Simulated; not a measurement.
**Ti (Fm-3m): test of the smearing width, by script**

How much does the smearing width move the energy of Ti (Fm-3m)? The task is a test of the smearing width, for Ti (Fm-3m).

This is Ti in the fcc structure; at room conditions it is hcp.

All numbers are computed with an electronic-structure code through its Python package. Level of theory: DFT LDA, plane waves, PAW.

### 1 Starting point

The structure is cubic, space group Fm-3m (No. 225). The conventional cell has a = 4.060 Å, b = 4.060 Å, c = 4.060 Å, α = 90.00°, β = 90.00°, γ = 90.00°. Around Ti (site symmetry m-3m) lie 12 Ti at 2.87 Å.

The script holds or builds the structure itself.

### 2 The code

Contents of smear_ti.py:

```python
import warnings

import dft as az
import matplotlib.pyplot as plt

MAX_SCF = 200

warnings.simplefilter("ignore", az.DeckWarning)

structure = (
    az.Lattice.fcc(4.06)
    .space_group(225)
    .atom("Ti", (0.0, 0.0, 0.0))
    .primitive()
)

base = (
    structure.calculation()
    .kpoints(12, center="gamma")
    .mixing("broyden")
    .functional(az.Functional.LDA)
    .scf(max_iterations=MAX_SCF, self_checks="low")
)

rows = []
for value in [0.3, 0.2, 0.1, 0.05]:
    summary = base.occupations("fermi_dirac", width=value).run().report
    rows.append((value, summary["free_energy_ev"] / len(summary["lattice"]["sites"]), summary["n_iterations"], summary["n_kpoints"]))

print("  width (eV)   F/atom (eV)    iterations      k-points")
for row in rows:
    print(f"{str(row[0]):>12s}  {row[1]:12.5f}  {row[2]:12d}  {row[3]:12d}")

for row in rows[:-1]:
    shift = 1000 * (row[1] - rows[-1][1])
    print(f"{row[0]}: {shift:+.2f} meV/atom" + ("  (within 1 meV)" if abs(shift) < 1 else ""))
plt.figure(figsize=(4.5, 3))
plt.plot([str(row[0]) for row in rows], [1000 * (row[1] - rows[-1][1]) for row in rows], "o-")
plt.xlabel("width (eV)")
plt.ylabel("F - F(last) (meV/atom)")
plt.tight_layout()
plt.savefig("smear.png", dpi=100)
```

### 3 Running it

Launch:

```bash
python smear_ti.py
```

Log:

```text
  width (eV)   F/atom (eV)    iterations      k-points
         0.3   -2450.47855             5            72
         0.2   -2450.34749             5            72
         0.1   -2450.26653             5            72
        0.05   -2450.24516             5            72
0.3: -233.39 meV/atom
0.2: -102.33 meV/atom
0.1: -21.37 meV/atom
```

Run time: 3.7 s. Hardware: 1 thread of Arm Neoverse V1, shared host; peak memory 0.36 GiB.

### 4 The runs side by side

One row for each of the 4 runs:

| run | width (eV) | energy from run 4 (meV/atom) | the same at zero width (meV/atom) | SCF cycles | CPU time (s) |
| --- | --- | --- | --- | --- | --- |
| 1 | 0.3 | -233.39 | -8.07 | 5 | 0.61 |
| 2 | 0.2 | -102.33 | -3.71 | 5 | 0.52 |
| 3 | 0.1 | -21.37 | -1.53 | 5 | 0.49 |
| 4 | 0.05 | 0.00 | 0.00 | 5 | 0.5 |

Energies are free energies F = E - TS of the smeared occupations. 

### 5 Summary of results

```
                              quantity            value
                         runs compared                4
       last run but one, from the last  -21.37 meV/atom
within 5 meV/atom of the last run from   no earlier run
```

Going from 0.05 to 0.3 eV changes F by -233.4 meV an atom. With this scheme F falls roughly as the square of the width; the report's estimate for zero width (energy_sigma0_ev) moves by only -8.1 meV. Notes:
- The mesh is modest for a metal, so energies can be off by several to tens of meV an atom and pressures by half a GPa or more; differences at equal mesh fare better.
- The smearing is wide enough that free energy and stress hold a thermal part of the electrons.
- The narrowest width needs the finest mesh, so the last row is no converged reference.
- This isn't the structure that Ti takes at ambient conditions.
